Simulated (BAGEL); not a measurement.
**CBrF3 (SMILES FC(F)(F)Br) at HF/6-31G(d) (density fitting with cc-pvqz-jkfit, spherical functions)**

Aim: the vertical singlet–triplet gap of CBrF3 at HF/6-31G* (density fitting with cc-pvqz-jkfit, spherical functions), from 2 runs. 

The calculation is run with BAGEL 1.2.2.

8 further runs of the same task are left out: 8 that didn't finish.

**The experiment to reproduce.**

From NIST CCCBDB, for the gas: dipole moment 0.64 D.

The results are compared with them further down.

**1. The structure to begin with**

CBrF3 has 5 atoms, charge 0, and is taken as a singlet. As SMILES, `FC(F)(F)Br`. Geometry: relaxed at PBE0-D4/def2-TZVP.

Bond lengths: F1–C2 1.321 Å, C2–F3 1.321 Å, C2–F4 1.321 Å, C2–Br5 1.931 Å. Angles: F1–C2–F3 108.8°, F1–C2–F4 108.8°, F1–C2–Br5 110.1°, F3–C2–F4 108.8°, F3–C2–Br5 110.1°, F4–C2–Br5 110.1°.

**2. The energy at HF/6-31G(d) (density fitting with cc-pvqz-jkfit, spherical functions)**

The input, hf.json:

```json
{ "bagel" : [

{
  "title" : "molecule",
  "basis" : "6-31gs.json",
  "df_basis" : "cc-pvqz-jkfit",
  "angstrom" : true,
  "geometry" : [
    { "atom" : "F", "xyz" : [       0.037000,       0.053990,       1.362470 ] },
    { "atom" : "C", "xyz" : [       0.040800,      -0.093400,       0.049910 ] },
    { "atom" : "F", "xyz" : [      -0.703820,      -1.138350,      -0.263400 ] },
    { "atom" : "F", "xyz" : [       1.279480,      -0.318030,      -0.349770 ] },
    { "atom" : "Br", "xyz" : [      -0.653460,       1.495800,      -0.799190 ] }
  ]
},

{
  "title" : "hf"
},

{
  "title" : "print",
  "file" : "orbitals.molden",
  "orbitals" : true
}

]}
```

The basis set 6-31G* is read from a file made from the Basis Set Exchange's data (not shown).

Run with:

```console
$ BAGEL_NUM_THREADS=1 BAGEL hf.json > hf.out
```

Log:

```text
* using 1 threads per process

  ===============================================================
  ===============================================================

  *** Geometry ***

  { "atom" : "F", "xyz" : [      0.069920,      0.102026,      2.574695 ] },
  { "atom" : "C", "xyz" : [      0.077101,     -0.176500,      0.094316 ] },
  { "atom" : "F", "xyz" : [     -1.330027,     -2.151170,     -0.497754 ] },
  { "atom" : "F", "xyz" : [      2.417867,     -0.600990,     -0.660970 ] },
  { "atom" : "Br", "xyz" : [     -1.234860,      2.826652,     -1.510250 ] },

  Number of auxiliary basis functions:      642

  Since a DF basis is specified, we compute 2- and 3-index integrals:
    o Being stored without compression. Storage requirement is 0.040 GB

  Number of basis functions:       88
  Number of electrons      :       68

    * METHOD: MOLECULE                             0.48

  *** RHF ***

  === Nuclear Repulsion ===
   368.3213080791

      * DIIS with orbital gradients will be used.

  === RHF iteration (6-31gs.json) ===
      0      -2908.01735271          0.02308940           0.16
      1      -2908.16687566          0.01622793           0.15
      2      -2908.27230237          0.00104232           0.15
      3      -2908.27354903          0.00025983           0.15
      4      -2908.27360949          0.00006750           0.15
      5      -2908.27361685          0.00001827           0.15
      6      -2908.27361725          0.00000614           0.15
      7      -2908.27361728          0.00000152           0.15
      8      -2908.27361728          0.00000051           0.15
      9      -2908.27361728          0.00000019           0.15
     10      -2908.27361728          0.00000006           0.15
     11      -2908.27361728          0.00000001           0.15
     12      -2908.27361728          0.00000000           0.15
    * SCF iteration converged.

    * Permanent dipole moment:
           (    0.070017,    -0.160271,     0.085633) a.u.

    * METHOD: HF                                   2.23

    * METHOD: PRINT                                0.02

  ===============================================================
```

It took 2.9 s on 1 thread of Arm Neoverse V1, shared host; peak memory 0.16 GiB.

**3. The triplet, same level**

The input, hf.json:

```json
{ "bagel": [

{
  "title": "molecule",
  "basis": "6-31gs.json",
  "df_basis": "cc-pvqz-jkfit",
  "angstrom": true,
  "geometry": [
    { "atom": "F", "xyz": [       0.037000,       0.053990,       1.362470 ] },
    { "atom": "C", "xyz": [       0.040800,      -0.093400,       0.049910 ] },
    { "atom": "F", "xyz": [      -0.703820,      -1.138350,      -0.263400 ] },
    { "atom": "F", "xyz": [       1.279480,      -0.318030,      -0.349770 ] },
    { "atom": "Br", "xyz": [      -0.653460,       1.495800,      -0.799190 ] }
  ]
},

{
  "title": "uhf",
  "nopen": 2
},

{
  "title": "print",
  "file": "orbitals.molden",
  "orbitals": true
}

]}
```

The basis set 6-31G* is read from a file made from the Basis Set Exchange's data (not shown).

Run with:

```console
$ BAGEL_NUM_THREADS=1 BAGEL hf.json > hf.out
```

Log:

```text
* using 1 threads per process

  ===============================================================
  ===============================================================

  *** Geometry ***

  { "atom" : "F", "xyz" : [      0.069920,      0.102026,      2.574695 ] },
  { "atom" : "C", "xyz" : [      0.077101,     -0.176500,      0.094316 ] },
  { "atom" : "F", "xyz" : [     -1.330027,     -2.151170,     -0.497754 ] },
  { "atom" : "F", "xyz" : [      2.417867,     -0.600990,     -0.660970 ] },
  { "atom" : "Br", "xyz" : [     -1.234860,      2.826652,     -1.510250 ] },

  Number of auxiliary basis functions:      642

  Since a DF basis is specified, we compute 2- and 3-index integrals:
    o Being stored without compression. Storage requirement is 0.040 GB

  Number of basis functions:       88
  Number of electrons      :       68

    * METHOD: MOLECULE                             0.49

  *** Open-shell HF ***

  === Nuclear Repulsion ===
   368.3213080791

      * DIIS with orbital gradients will be used.

  === UHF iteration (6-31gs.json) ===
      0      -2907.82644429          0.03933811           0.33
      1      -2907.98974378          0.02656965           0.32
      2      -2908.04545551          0.01589324           0.33
      3      -2908.07558016          0.00096961           0.34
      4      -2908.07667524          0.00023493           0.34
      5      -2908.07678613          0.00008944           0.33
      6      -2908.07681149          0.00002981           0.33
      7      -2908.07681641          0.00001305           0.33
      8      -2908.07681772          0.00000635           0.34
      9      -2908.07681804          0.00000198           0.34
     10      -2908.07681808          0.00000088           0.34
     11      -2908.07681809          0.00000043           0.34
     12      -2908.07681809          0.00000026           0.34
     13      -2908.07681809          0.00000017           0.34
     14      -2908.07681809          0.00000011           0.34
     15      -2908.07681809          0.00000007           0.34
     16      -2908.07681809          0.00000004           0.35
     17      -2908.07681809          0.00000002           0.35
     18      -2908.07681809          0.00000001           0.34
     19      -2908.07681809          0.00000001           0.34
    * SCF iteration converged.

    * S^2 (UHF) is 2.0145

    * Permanent dipole moment:
           (    0.219750,    -0.505241,     0.269501) a.u.

    * METHOD: UHF                                  7.04

    * METHOD: PRINT                                0.02

  ===============================================================
```

It took 7.8 s on 1 thread of Arm Neoverse V1, shared host; peak memory 0.17 GiB.

**4. Results**

Level: HF/6-31G* (density fitting with cc-pvqz-jkfit, spherical functions).

```
                                        quantity           value
                           singlet: total energy  -2908.27362 Eh
                          singlet: dipole moment          0.49 D
                            singlet: HOMO energy       -12.34 eV
                            singlet: LUMO energy         3.13 eV
                          singlet: HOMO–LUMO gap        15.47 eV
                           triplet: total energy  -2908.07682 Eh
                          triplet: dipole moment          1.56 D
                                   triplet: ⟨S²⟩           2.014
vertical energy of the triplet above the singlet        5.355 eV
```

**Reading.** At this shape the triplet lies 5.36 eV (517 kJ/mol) above the singlet. At HF/6-31G*: The measured dipole moment is 0.64 D (NIST CCCBDB); the computed value is 0.15 D (23 %) too low.
